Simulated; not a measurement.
**AlGaN2: Zn on a Ga site**

What does Zn on a Ga site do to the electrons of AlGaN2? The defect is relaxed in a supercell and its densities are compared with the perfect crystal's.

Program: an electronic-structure code. Level of theory: DFT PBE, scalar-relativistic, plane waves, PAW. These are calculated values, not measurements.

### 1 The starting structure

Symmetry: P-4m2, No. 115, tetragonal system. The conventional cell has a = 3.141 Å, b = 3.141 Å, c = 4.424 Å, α = 90.00°, β = 90.00°, γ = 90.00°. Al (site symmetry -4m2) is surrounded by 4 N at 1.89 Å. Ga (site symmetry -4m2) is surrounded by 4 N at 1.95 Å. N (site symmetry 2mm) has 2 Al at 1.89 Å and 2 Ga at 1.95 Å as nearest neighbours.

Structure file:

```xyz
64
Lattice="-6.2818 -6.2818 0.0000 6.2818 -6.2818 0.0000 0.0000 6.2818 8.8477" Properties=species:S:1:pos:R:3 pbc="T T T"
Al   -4.7113   -4.7113    2.2119
Al   -4.7113   -1.5704    6.6358
Al   -1.5704   -4.7113    6.6358
Al   -1.5704   -1.5704    2.2119
Al   -1.5704   -1.5704    6.6358
Al   -1.5704   -7.8522    2.2119
Al   -1.5704    1.5704    6.6358
Al   -1.5704   -4.7113    2.2119
Al    1.5704   -1.5704    6.6358
Al    1.5704   -7.8522    2.2119
Al    1.5704    1.5704    6.6358
Al    1.5704   -4.7113    2.2119
Al    1.5704   -4.7113    6.6358
Al    1.5704   -1.5704    2.2119
Al    4.7113   -4.7113    2.2119
Al    4.7113   -1.5704    6.6358
Ga    0.0000    0.0000    0.0000
Ga    0.0000    3.1409    4.4238
Ga    3.1409    0.0000    4.4238
Ga   -3.1409   -3.1409    0.0000
Ga   -3.1409   -3.1409    4.4238
Ga    3.1409   -3.1409    0.0000
Ga   -3.1409    0.0000    4.4238
Ga   -3.1409   -6.2818    0.0000
Ga    0.0000   -3.1409    4.4238
Ga    0.0000   -9.4226    0.0000
Ga    0.0000    0.0000    4.4238
Ga    0.0000   -6.2818    0.0000
Ga    0.0000   -6.2818    4.4238
Ga    0.0000   -3.1409    0.0000
Ga    3.1409   -6.2818    0.0000
Ga    3.1409   -3.1409    4.4238
N    -4.7113   -3.1409    3.2660
N    -4.7113    0.0000    7.6898
N    -1.5704   -3.1409    3.2660
N    -1.5704   -3.1409    7.6898
N    -1.5704    0.0000    3.2660
N    -1.5704    0.0000    7.6898
N    -1.5704   -6.2818    3.2660
N    -1.5704    3.1409    7.6898
N     1.5704   -3.1409    7.6898
N     1.5704    0.0000    3.2660
N     1.5704    0.0000    7.6898
N     1.5704   -6.2818    3.2660
N     1.5704    3.1409    7.6898
N     1.5704   -3.1409    3.2660
N     4.7113    0.0000    7.6898
N     4.7113   -3.1409    3.2660
N    -3.1409   -4.7113    5.5817
N    -3.1409   -1.5704    5.5817
N    -3.1409   -7.8522    1.1579
N    -3.1409   -4.7113    1.1579
N     0.0000  -10.9931    1.1579
N     0.0000   -1.5704    5.5817
N     0.0000   -7.8522    1.1579
N     0.0000   -7.8522    5.5817
N     0.0000    1.5704    5.5817
N     0.0000   -4.7113    1.1579
N     0.0000   -4.7113    5.5817
N     0.0000   -1.5704    1.1579
N     3.1409   -7.8522    1.1579
N     3.1409   -4.7113    1.1579
N     3.1409   -4.7113    5.5817
N     3.1409   -1.5704    5.5817
```

The runs take a perfect supercell of 64 atoms; the defect goes to fractional position (0.000, 0.000, 0.000).

### 2 The perfect supercell

Contents of input.yaml:

```yaml
crystal:
  lattice:
    - [-6.281754, -6.281754, 0.0]
    - [6.281754, -6.281754, 0.0]
    - [0.0, 6.281754, 8.847676]
  atoms:
    - { symbol: Al, position: [0.875, 0.125, 0.25] }
    - { symbol: Al, position: [0.875, 0.125, 0.75] }
    - { symbol: Al, position: [0.875, 0.625, 0.75] }
    - { symbol: Al, position: [0.375, 0.125, 0.25] }
    - { symbol: Al, position: [0.625, 0.375, 0.75] }
    - { symbol: Al, position: [0.875, 0.625, 0.25] }
    - { symbol: Al, position: [0.375, 0.125, 0.75] }
    - { symbol: Al, position: [0.625, 0.375, 0.25] }
    - { symbol: Al, position: [0.375, 0.625, 0.75] }
    - { symbol: Al, position: [0.625, 0.875, 0.25] }
    - { symbol: Al, position: [0.125, 0.375, 0.75] }
    - { symbol: Al, position: [0.375, 0.625, 0.25] }
    - { symbol: Al, position: [0.625, 0.875, 0.75] }
    - { symbol: Al, position: [0.125, 0.375, 0.25] }
    - { symbol: Al, position: [0.125, 0.875, 0.25] }
    - { symbol: Al, position: [0.125, 0.875, 0.75] }
    - { symbol: Ga, position: [0.0, 0.0, 0.0] }
    - { symbol: Ga, position: [0.0, 0.0, 0.5] }
    - { symbol: Ga, position: [0.0, 0.5, 0.5] }
    - { symbol: Ga, position: [0.5, 0.0, 0.0] }
    - { symbol: Ga, position: [0.75, 0.25, 0.5] }
    - { symbol: Ga, position: [0.0, 0.5, 0.0] }
    - { symbol: Ga, position: [0.5, 0.0, 0.5] }
    - { symbol: Ga, position: [0.75, 0.25, 0.0] }
    - { symbol: Ga, position: [0.5, 0.5, 0.5] }
    - { symbol: Ga, position: [0.75, 0.75, 0.0] }
    - { symbol: Ga, position: [0.25, 0.25, 0.5] }
    - { symbol: Ga, position: [0.5, 0.5, 0.0] }
    - { symbol: Ga, position: [0.75, 0.75, 0.5] }
    - { symbol: Ga, position: [0.25, 0.25, 0.0] }
    - { symbol: Ga, position: [0.25, 0.75, 0.0] }
    - { symbol: Ga, position: [0.25, 0.75, 0.5] }
    - { symbol: "N", position: [0.809566, 0.059566, 0.369132] }
    - { symbol: "N", position: [0.809566, 0.059566, 0.869132] }
    - { symbol: "N", position: [0.559566, 0.309566, 0.369132] }
    - { symbol: "N", position: [0.809566, 0.559566, 0.869132] }
    - { symbol: "N", position: [0.309566, 0.059566, 0.369132] }
    - { symbol: "N", position: [0.559566, 0.309566, 0.869132] }
    - { symbol: "N", position: [0.809566, 0.559566, 0.369132] }
    - { symbol: "N", position: [0.309566, 0.059566, 0.869132] }
    - { symbol: "N", position: [0.559566, 0.809566, 0.869132] }
    - { symbol: "N", position: [0.059566, 0.309566, 0.369132] }
    - { symbol: "N", position: [0.309566, 0.559566, 0.869132] }
    - { symbol: "N", position: [0.559566, 0.809566, 0.369132] }
    - { symbol: "N", position: [0.059566, 0.309566, 0.869132] }
    - { symbol: "N", position: [0.309566, 0.559566, 0.369132] }
    - { symbol: "N", position: [0.059566, 0.809566, 0.869132] }
    - { symbol: "N", position: [0.059566, 0.809566, 0.369132] }
    - { symbol: "N", position: [0.940434, 0.440434, 0.630868] }
    - { symbol: "N", position: [0.690434, 0.190434, 0.630868] }
    - { symbol: "N", position: [0.940434, 0.440434, 0.130868] }
    - { symbol: "N", position: [0.690434, 0.190434, 0.130868] }
    - { symbol: "N", position: [0.940434, 0.940434, 0.130868] }
    - { symbol: "N", position: [0.440434, 0.440434, 0.630868] }
    - { symbol: "N", position: [0.690434, 0.690434, 0.130868] }
    - { symbol: "N", position: [0.940434, 0.940434, 0.630868] }
    - { symbol: "N", position: [0.190434, 0.190434, 0.630868] }
    - { symbol: "N", position: [0.440434, 0.440434, 0.130868] }
    - { symbol: "N", position: [0.690434, 0.690434, 0.630868] }
    - { symbol: "N", position: [0.190434, 0.190434, 0.130868] }
    - { symbol: "N", position: [0.440434, 0.940434, 0.130868] }
    - { symbol: "N", position: [0.190434, 0.690434, 0.130868] }
    - { symbol: "N", position: [0.440434, 0.940434, 0.630868] }
    - { symbol: "N", position: [0.190434, 0.690434, 0.630868] }
basis:
  ecutwfc: 420
  fft_grid_basis: typed
kpoints:
  mp_grid: { grid: [2, 2, 2] }
hamiltonian:
  xc: pbe
  pseudopotentials: { kind: paw }
scf:
  occupations: { method: gaussian, width: 0.05 }
output:
  forces: true
  stress: false
  eigenvalues: true
  bader: false
  write_density: true
  volumetric_format: npy
```

The run is started by

```
dft run input.yaml --threads 8 --pin off --max-ram 16384MiB --backend cpu --events-out ev --progress --plain --runs-dir out
```

Output, shortened:

```text
Warning: RAYON_NUM_THREADS=8 ignored (pool sized by the plan → 8); use --threads N
[...]
Pseudopotentials: kind: paw
Pseudopotential: Al, paw, valence charge 3, recommended cutoff 420 eV (normal), Al.paw
Pseudopotential: Ga, paw, valence charge 13, recommended cutoff 420 eV (normal), Ga.paw
Pseudopotential: N, paw, valence charge 5, recommended cutoff 420 eV (normal), N.paw
Functional definition: PBE
[...]
Crystal: 64 atoms, lattice volume = 698.266 Å³
Basis set: ecut = 420 eV, 13609 PW (Γ), exchange–correlation on 120×120×150 points (8 copies of the dense FFT grid, shifted against one another)
Bands: 272, of which v1, the nominal top of the filled ones, is band 208 counted from 1 (207 counted from 0)
[...]
SCF iter   7: F=-81473.471447 eV  HF=-81473.471447 eV  |F-HF|=2.92e-9  |Δ(HF+E_count)|=   2.74e-8  Δρ=1.16e-6  dr2=7.09e-9  ethr=2.40e-11  ⟨swp⟩=8.8  Hψ=3484  notcnv=0
[...]
SCF converged after 7 iterations
Free energy (F): -81473.471447 eV
[...]
E sigma→0 (E₀):  -81473.471447 eV
Fermi energy:    9.833803 eV
[...]
--- Forces (eV/Å), atoms counted from 1 ---
  atom   1  Al     0.00000000     0.00000000    -0.00000000
  atom   2  Al     0.00000000     0.00000000     0.00000000
  atom   3  Al     0.00000000     0.00000000     0.00000000
  atom   4  Al     0.00000000     0.00000000     0.00000000
  atom   5  Al     0.00000000    -0.00000000     0.00000000
  atom   6  Al     0.00000000     0.00000000     0.00000000
  atom   7  Al     0.00000000     0.00000000    -0.00000000
  atom   8  Al     0.00000000     0.00000000     0.00000000
[...]
--- Band table (eV) ---
[...]
```

Run time: 10 s. Hardware: 8 threads of Arm Neoverse N1, shared host; peak memory 3.6 GiB.

### 3 Relaxing the defect cell


Contents of input.yaml:

```yaml
crystal:
  lattice:
    - [-6.281754, -6.281754, 0.0]
    - [6.281754, -6.281754, 0.0]
    - [0.0, 6.281754, 8.847676]
  atoms:
    - { symbol: Al, position: [0.8719716732, 0.1251094266, 0.2498059549] }
    - { symbol: Al, position: [0.8779568042, 0.1282479039, 0.7520050843] }
    - { symbol: Al, position: [0.872500549, 0.6255513497, 0.7455066138] }
    - { symbol: Al, position: [0.38017825, 0.1288338253, 0.2577744523] }
    - { symbol: Al, position: [0.625, 0.375, 0.75] }
    - { symbol: Al, position: [0.875, 0.625, 0.25] }
    - { symbol: Al, position: [0.375, 0.125, 0.75] }
    - { symbol: Al, position: [0.625, 0.375, 0.25] }
    - { symbol: Al, position: [0.375, 0.625, 0.75] }
    - { symbol: Al, position: [0.625, 0.875, 0.25] }
    - { symbol: Al, position: [0.125, 0.375, 0.75] }
    - { symbol: Al, position: [0.375, 0.625, 0.25] }
    - { symbol: Al, position: [0.636052426, 0.8755505639, 0.7494517711] }
    - { symbol: Al, position: [0.1220275201, 0.3709096255, 0.247101836] }
    - { symbol: Al, position: [0.1227649813, 0.8744486021, 0.2489189669] }
    - { symbol: Al, position: [0.1263095073, 0.8689179896, 0.747370248] }
    - { symbol: Zn, position: [-0.0029496269, -0.0083768773, -0.0067802849], spin: 0.5 }
    - { symbol: Ga, position: [0.0, 0.0, 0.5] }
    - { symbol: Ga, position: [0.0, 0.5, 0.5] }
    - { symbol: Ga, position: [0.5, 0.0, 0.0] }
    - { symbol: Ga, position: [0.75, 0.25, 0.5] }
    - { symbol: Ga, position: [0.0, 0.5, 0.0] }
    - { symbol: Ga, position: [0.5, 0.0, 0.5] }
    - { symbol: Ga, position: [0.747563492, 0.2459976248, 0.0012473053] }
    - { symbol: Ga, position: [0.5, 0.5, 0.5] }
    - { symbol: Ga, position: [0.7541090455, 0.7487389251, 0.0007935538] }
    - { symbol: Ga, position: [0.25, 0.25, 0.5] }
    - { symbol: Ga, position: [0.5, 0.5, 0.0] }
    - { symbol: Ga, position: [0.75, 0.75, 0.5] }
    - { symbol: Ga, position: [0.2538757403, 0.2518452109, 0.0037695628] }
    - { symbol: Ga, position: [0.2466286465, 0.7507525797, 0.0018058286] }
    - { symbol: Ga, position: [0.25, 0.75, 0.5] }
    - { symbol: "N", position: [0.809566, 0.059566, 0.369132] }
    - { symbol: "N", position: [0.805874672, 0.0598550531, 0.8677146146], spin: 0.5 }
    - { symbol: "N", position: [0.559566, 0.309566, 0.369132] }
    - { symbol: "N", position: [0.809566, 0.559566, 0.869132] }
    - { symbol: "N", position: [0.309566, 0.059566, 0.369132] }
    - { symbol: "N", position: [0.559566, 0.309566, 0.869132] }
    - { symbol: "N", position: [0.809566, 0.559566, 0.369132] }
    - { symbol: "N", position: [0.309566, 0.059566, 0.869132] }
    - { symbol: "N", position: [0.559566, 0.809566, 0.869132] }
    - { symbol: "N", position: [0.059566, 0.309566, 0.369132] }
    - { symbol: "N", position: [0.309566, 0.559566, 0.869132] }
    - { symbol: "N", position: [0.559566, 0.809566, 0.369132] }
    - { symbol: "N", position: [0.059566, 0.309566, 0.869132] }
    - { symbol: "N", position: [0.309566, 0.559566, 0.369132] }
    - { symbol: "N", position: [0.0604677661, 0.801608452, 0.8631528857], spin: 0.5 }
    - { symbol: "N", position: [0.059566, 0.809566, 0.369132] }
    - { symbol: "N", position: [0.940434, 0.440434, 0.630868] }
    - { symbol: "N", position: [0.690434, 0.190434, 0.630868] }
    - { symbol: "N", position: [0.940434, 0.440434, 0.130868] }
    - { symbol: "N", position: [0.690434, 0.190434, 0.130868] }
    - { symbol: "N", position: [0.9363950915, 0.943751464, 0.1279134056], spin: 0.5 }
    - { symbol: "N", position: [0.440434, 0.440434, 0.630868] }
    - { symbol: "N", position: [0.690434, 0.690434, 0.130868] }
    - { symbol: "N", position: [0.940434, 0.940434, 0.630868] }
    - { symbol: "N", position: [0.190434, 0.190434, 0.630868] }
    - { symbol: "N", position: [0.440434, 0.440434, 0.130868] }
    - { symbol: "N", position: [0.690434, 0.690434, 0.630868] }
    - { symbol: "N", position: [0.1891938949, 0.1878629338, 0.1263878078], spin: 0.5 }
    - { symbol: "N", position: [0.440434, 0.940434, 0.130868] }
    - { symbol: "N", position: [0.190434, 0.690434, 0.130868] }
    - { symbol: "N", position: [0.440434, 0.940434, 0.630868] }
    - { symbol: "N", position: [0.190434, 0.690434, 0.630868] }
magnetization:
  spin_polarized: true
basis:
  ecutwfc: 420
  fft_grid_basis: typed
kpoints:
  mp_grid: { grid: [2, 2, 2] }
hamiltonian:
  xc: pbe
  pseudopotentials: { kind: paw }
scf:
  occupations: { method: gaussian, width: 0.05 }
output:
  forces: true
  stress: false
  eigenvalues: false
  bader: false
  write_density: false
  volumetric_format: npy
  populations: true
relax:
  adjacent_minimum: "off"
  max_steps: 30
  f_tol: 0.05
```

The run is started by

```
dft run input.yaml --threads 8 --pin off --max-ram 16384MiB --backend cpu --events-out ev --progress --plain --runs-dir out
```

Output:

```text
settings of this run that can trade accuracy for cost: output.eigenvalues: false. Do not mix this run's numbers with those of runs without the same settings; the input reference describes each key
Warning: RAYON_NUM_THREADS=8 ignored (pool sized by the plan → 8); use --threads N
Engine: dft, aarch64-unknown-linux-gnu
[... 2 set-up lines as earlier in the session ...]
Pseudopotential: Zn, paw, valence charge 12, recommended cutoff 420 eV (normal), Zn.paw
[... 3 set-up lines as earlier in the session ...]
  parameter kappa = 0.804
  parameter beta = 0.06672455060314922
  exchange = pbe_x(kappa = kappa, mu = beta*pi^2/3)
  correlation = pbe_c(beta = beta)
Crystal: 64 atoms, lattice volume = 698.266 Å³
Basis set: ecut = 420 eV, 13609 PW (Γ), exchange–correlation on 120×120×150 points (8 copies of the dense FFT grid, shifted against one another)
Bands: 273, of which v1, the nominal top of the filled ones, is band 208 counted from 1 (207 counted from 0)
Symmetry: 1 space group operations
Space group: P1 (ITA 1), of the structure as read, at distance tolerance 8.9e-5 Å
Magnetic group: BNS 1.1 (UNI 1), of the structure as read, at distance tolerance 8.9e-5 Å
k-points: 8
Non-local potential: Al, projectors of the file, l = 0: 2, l = 1: 2, l = 2: 1
Non-local potential: Zn, projectors of the file, l = 0: 2, l = 1: 2, l = 2: 3, l = 3: 1
Non-local potential: Ga, projectors of the file, l = 0: 2, l = 1: 2, l = 2: 3, l = 3: 1
Non-local potential: N, projectors of the file, l = 0: 2, l = 1: 2, l = 2: 1
PAW form: soft (Blöchl's): semilocal exchange-correlation on the pseudo side does not see the compensation charge
PAW one-centre angular grid: Al, 110 points (default); XC on 64 Gauss nodes
PAW one-centre angular grid: Zn, 590 points (default); XC on 64 Gauss nodes
PAW one-centre angular grid: Ga, 590 points (default); XC on 64 Gauss nodes
PAW one-centre angular grid: N, 110 points (default); XC on 64 Gauss nodes
Initial density: superposition of atomic densities (chi_scale 0.1, normalization cell, long waves kept (reshape's long-wave potential 0.08 eV rms))
Starting moments: Σ|m| = 2.5 μB on 5 of 64 sites
Initial wavefunctions: pseudopotential atomic-orbital guess
Functional: x = pbe(κ = 0.804, μ = 0.2195149727645171), c = pbe(β = 0.06672455060314922)
SCF iter   1: F=—  HF=-81037.091236 eV  |F-HF|=—  |Δ(HF+E_count)|=         —  Δρ=6.26e-2 (↑5.96e-2 ↓6.26e-2)  dr2=1.06e2  dr2_m=4.97e-1  M=1.000 μB ∫|m|=1.198 μB  β_m=0.30  ethr=3.10e-3  ⟨swp⟩=5.0  Hψ=15684  notcnv=0  defer=481
preconditioner: auto → Kerker (q_TF=auto, 2.502 Å⁻¹)  [metal: Δε(μ)=0.047 eV  Ē_g=16.345 eV  σ=0.050 eV  W_gap=0.42  n_scr=186 (ndim 8)  ℏωp=28.6 eV  f_vac=0.000  D(μ)=9.73/eV (n_scr^D=44)]
spin=Collinear: Kerker preconditioning applied to the charge; magnetization (m = ρ↑ − ρ↓) channel mixes plain (no charge-response kernel on spin).
SCF iter   2: F=—  HF=-81016.999482 eV  |F-HF|=—  |Δ(HF+E_count)|=    2.01e1  Δρ=3.78e-2 (↑3.59e-2 ↓3.78e-2)  dr2=3.84e1  dr2_m=2.70e-1  M=0.999 μB ∫|m|=1.157 μB  β_m=0.30  ethr=3.10e-3  ⟨swp⟩=2.3  Hψ=7140  notcnv=0  defer=924
SCF iter   3: F=—  HF=-81006.914268 eV  |F-HF|=—  |Δ(HF+E_count)|=    1.01e1  Δρ=1.70e-2 (↑1.70e-2 ↓1.68e-2)  dr2=4.14e0  dr2_m=1.79e-1  M=0.862 μB ∫|m|=1.012 μB  β_m=0.30  ethr=3.10e-3  ⟨swp⟩=3.4  Hψ=7591  notcnv=0  defer=922
SCF iter   4: F=—  HF=-81006.322919 eV  |F-HF|=—  |Δ(HF+E_count)|=   5.91e-1  Δρ=5.54e-3 (↑5.54e-3 ↓5.12e-3)  dr2=3.70e-1  dr2_m=8.82e-2  M=0.878 μB ∫|m|=1.002 μB  β_m=0.30  ethr=9.99e-4  ⟨swp⟩=2.0  Hψ=4945  notcnv=0  defer=922
SCF iter   5: F=—  HF=-81006.404319 eV  |F-HF|=—  |Δ(HF+E_count)|=   8.14e-2  Δρ=4.22e-3 (↑4.22e-3 ↓3.78e-3)  dr2=1.32e-1  dr2_m=4.78e-2  M=0.838 μB ∫|m|=0.951 μB  β_m=0.30  ethr=8.93e-5  ⟨swp⟩=2.9  Hψ=6737  notcnv=0  defer=922
[... 157 lines left out ...]
    - { symbol: N, position: [0.5595882568260165, 0.8092362146875338, 0.868829329741202] }
    - { symbol: N, position: [0.05954973422545862, 0.30967761024121093, 0.3694527667585917] }
    - { symbol: N, position: [0.3100025947125923, 0.5591781124123141, 0.869019380012537] }
    - { symbol: N, position: [0.5593800797836577, 0.809144848334942, 0.3688147806628723] }
    - { symbol: N, position: [0.059656227787839855, 0.30928896832714603, 0.8688342382640377] }
    - { symbol: N, position: [0.30979952378806597, 0.5600628950071113, 0.36929502511469453] }
    - { symbol: N, position: [0.06076837812815644, 0.8037550967369271, 0.8642805328024861] }
    - { symbol: N, position: [0.05977380800066531, 0.8088577287185944, 0.36932570833938216] }
    - { symbol: N, position: [0.9403412199588776, 0.4392167004635447, 0.6301607224543865] }
    - { symbol: N, position: [0.690120879238239, 0.1905565156689293, 0.630180479848246] }
    - { symbol: N, position: [0.9403874291908051, 0.4401174826500992, 0.13059671295654848] }
    - { symbol: N, position: [0.6903541508020867, 0.1901840848139229, 0.1307174110011897] }
    - { symbol: N, position: [0.9392688651164551, 0.9392327063404187, 0.13520010517499045] }
    - { symbol: N, position: [0.44055879419003663, 0.4400986692015649, 0.6306185799492965] }
    - { symbol: N, position: [0.6903010653518737, 0.689852087919345, 0.13065058691383033] }
    - { symbol: N, position: [0.9403196300427998, 0.9399756764331351, 0.6299803395267936] }
    - { symbol: N, position: [0.1904659692901177, 0.19014169469178321, 0.6306010830465678] }
    - { symbol: N, position: [0.44064014870868584, 0.44028480235715084, 0.13055176098752935] }
    - { symbol: N, position: [0.6899935311874783, 0.6896452402379876, 0.6301178760942184] }
    - { symbol: N, position: [0.1960810502126549, 0.19563784239198176, 0.13516556184108652] }
    - { symbol: N, position: [0.44055879352061267, 0.9401118068777136, 0.1306303019616868] }
    - { symbol: N, position: [0.19042655723621515, 0.6900939957323242, 0.130598281712062] }
    - { symbol: N, position: [0.4394632356748641, 0.9398629170225238, 0.6300390384281696] }
    - { symbol: N, position: [0.19101263175665023, 0.6897272399715824, 0.6300390847869538] }
--- Löwdin populations: 64 sites ---
  site symbol       q [e]    m [muB]
     0     Al      1.9147     0.0000
     1     Al      1.9148    -0.0000
     2     Al      1.9150    -0.0000
     3     Al      1.9148     0.0000
     4     Al      1.8937    -0.0000
     5     Al      1.8938     0.0000
     6     Al      1.8937    -0.0000
     7     Al      1.8938     0.0000
     8     Al      1.8937    -0.0000
     9     Al      1.8937     0.0000
    10     Al      1.8938    -0.0000
    11     Al      1.8938     0.0000
    12     Al      1.9148    -0.0000
    13     Al      1.9150     0.0000
    14     Al      1.9150     0.0000
    15     Al      1.9147    -0.0000
    16     Zn     10.4798    -0.0000
    17     Ga     12.2673     0.0000
    18     Ga     12.2675     0.0000
    19     Ga     12.2665    -0.0000
    20     Ga     12.2703     0.0000
    21     Ga     12.2666    -0.0000
    22     Ga     12.2673     0.0000
    23     Ga     12.2873    -0.0000
    24     Ga     12.2673     0.0000
    25     Ga     12.2874     0.0000
    26     Ga     12.2668    -0.0000
    27     Ga     12.2699     0.0000
    28     Ga     12.2669     0.0000
    29     Ga     12.2872     0.0000
    30     Ga     12.2874    -0.0000
    31     Ga     12.2703     0.0000
    32      N      5.8679    -0.0000
    33      N      6.0023     0.0000
    34      N      5.8676    -0.0000
    35      N      5.8708    -0.0000
    36      N      5.8678    -0.0000
    37      N      5.8619     0.0000
    38      N      5.8663    -0.0000
    39      N      5.8709    -0.0000
    40      N      5.8712    -0.0000
    41      N      5.8677    -0.0000
    42      N      5.8617     0.0000
    43      N      5.8664    -0.0000
    44      N      5.8709    -0.0000
    45      N      5.8674    -0.0000
    46      N      6.0028     0.0000
    47      N      5.8676    -0.0000
    48      N      5.8676     0.0000
    49      N      5.8674     0.0000
    50      N      5.8710     0.0000
    51      N      5.8710     0.0000
    52      N      6.0027    -0.0000
    53      N      5.8664     0.0000
    54      N      5.8616    -0.0000
    55      N      5.8676     0.0000
    56      N      5.8663     0.0000
    57      N      5.8616    -0.0000
    58      N      5.8677     0.0000
    59      N      6.0020    -0.0000
    60      N      5.8709     0.0000
    61      N      5.8709     0.0000
    62      N      5.8676     0.0000
    63      N      5.8678     0.0000
  spilling = 0.003986 (of n_electrons = 415.000000)
settings of this run that can trade accuracy for cost: output.eigenvalues: false. Do not mix this run's numbers with those of runs without the same settings; the input reference describes each key
```

Run time: 4.1 min. Hardware: 8 threads of Arm Neoverse N1, shared host; peak memory 7.4 GiB.

| step | energy from step 1 (eV) | largest force component (eV/Å) |
| --- | --- | --- |
| 1 | 0.000 | 1.676 |
| 2 | -0.321 | 0.922 |
| 3 | -0.464 | 0.029 |
| 4 | -0.464 | 0.027 |

(Part 1 of 3 ends here.)
